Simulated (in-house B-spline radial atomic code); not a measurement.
**Tc: ionisation energy by several methods**

Wanted: one ionisation energy, Tc to configuration [Kr] 4d5 5s1, up the ladder of functionals.

Method: scalar-relativistic (X2C), several functionals, spin-polarised; spherical all-electron atom at the radial basis limit. Code: in-house B-spline radial atomic code version 1.

**1. The atom as given**

```
element       : technetium (Z = 43)
charge        : 0
electrons     : 43
configuration : [Kr] 4d5 5s2
nucleus       : Fermi, rms radius 4.411 fm
```

Outer shells as boxes (Hund's rule):

[Kr] 4d5 5s2
```
[Kr] core
4d [↑ ][↑ ][↑ ][↑ ][↑ ]
5s [↑↓]
```

Where spins are not typed, each open shell is filled with up spins first.

**2. LDA (PW92)**

Settings of the run:

```ini
Z = 43
electrons = 43.0
configuration = [Kr] 4d5 5s2
hamiltonian = x2c
method = lda,pw
spin_polarised = True
nucleus = fermi
rms_radius = 4.411169945885085
mass_number = 97
atomic_mass = 96.90636072
speed_of_light = 137.035999084
```

**3. BLYP**

Settings: those of step 2 with these lines changed.

```diff
@@ -4,3 +4,3 @@
 hamiltonian = x2c
-method = lda,pw
+method = b88,lyp
 spin_polarised = True
```

**4. B97-1**

Settings: those of step 3 with these lines changed.

```diff
@@ -4,3 +4,3 @@
 hamiltonian = x2c
-method = b88,lyp
+method = b97_1
 spin_polarised = True
```

**5. ωB97X**

Settings: those of step 4 with these lines changed.

```diff
@@ -4,3 +4,3 @@
 hamiltonian = x2c
-method = b97_1
+method = wb97x
 spin_polarised = True
```

**6. TPSSh**

Settings: those of step 5 with these lines changed.

```diff
@@ -4,3 +4,3 @@
 hamiltonian = x2c
-method = wb97x
+method = tpssh
 spin_polarised = True
```

**7. RPBE**

Settings: those of step 6 with these lines changed.

```diff
@@ -4,3 +4,3 @@
 hamiltonian = x2c
-method = tpssh
+method = rpbe,pbe
 spin_polarised = True
```

The tabulated ionisation energy is 7.11938 ± 3e-05 eV (measured; NIST Atomic Spectra Database). What does each method give, and which comes nearest?

The runs gave:

| method | rung | total energy (hartree) | ΔSCF (eV) | −ε highest (eV) | ΔSCF less tabulated (eV) |
| --- | --- | --- | --- | --- | --- |
| LDA (PW92) | LDA | -4280.4398 | 7.303 | 4.524 (5s down) | +0.183 |
| BLYP | GGA | -4285.4789 | 7.227 | 4.339 (5s down) | +0.108 |
| RPBE | GGA | -4285.2440 | 6.817 | 4.160 (5s down) | -0.303 |
| B97-1 | global hybrid | -4285.1603 | 7.485 | 4.903 (5s down) | +0.366 |
| TPSSh | global hybrid | -4285.1627 | 6.683 | 4.396 (5s down) | -0.436 |
| ωB97X | range-separated hybrid | -4285.4437 | 7.588 | 7.049 (5s down) | +0.469 |

What this shows: Tables give 7.11938 ± 3e-05 eV (measured; NIST Atomic Spectra Database) for the ionisation energy. BLYP misses by +0.108 eV, the least, and ωB97X by +0.469 eV (6.6 %), the most. Mean absolute error by rung (exchange-only levels left out): LDA 0.18 eV, GGA 0.21 eV, global hybrid 0.40 eV, range-separated hybrid 0.47 eV. Relativistic terms that these runs lack can be as large as the gaps between close methods, so the nearest may be so by luck. Spin-orbit coupling is left out. For the semilocal functionals minus the highest level recovers only 60 to 62 % of their own ΔSCF value, a mark of self-interaction.

**Sources of the measured values.**

From NIST Atomic Spectra Database: ionisation energy of Tc 7.11938 eV.

Timing: 6 timed runs behind this took 0.39 to 19 s of wall time each (median 0.52 s), on one thread (processor not recorded).
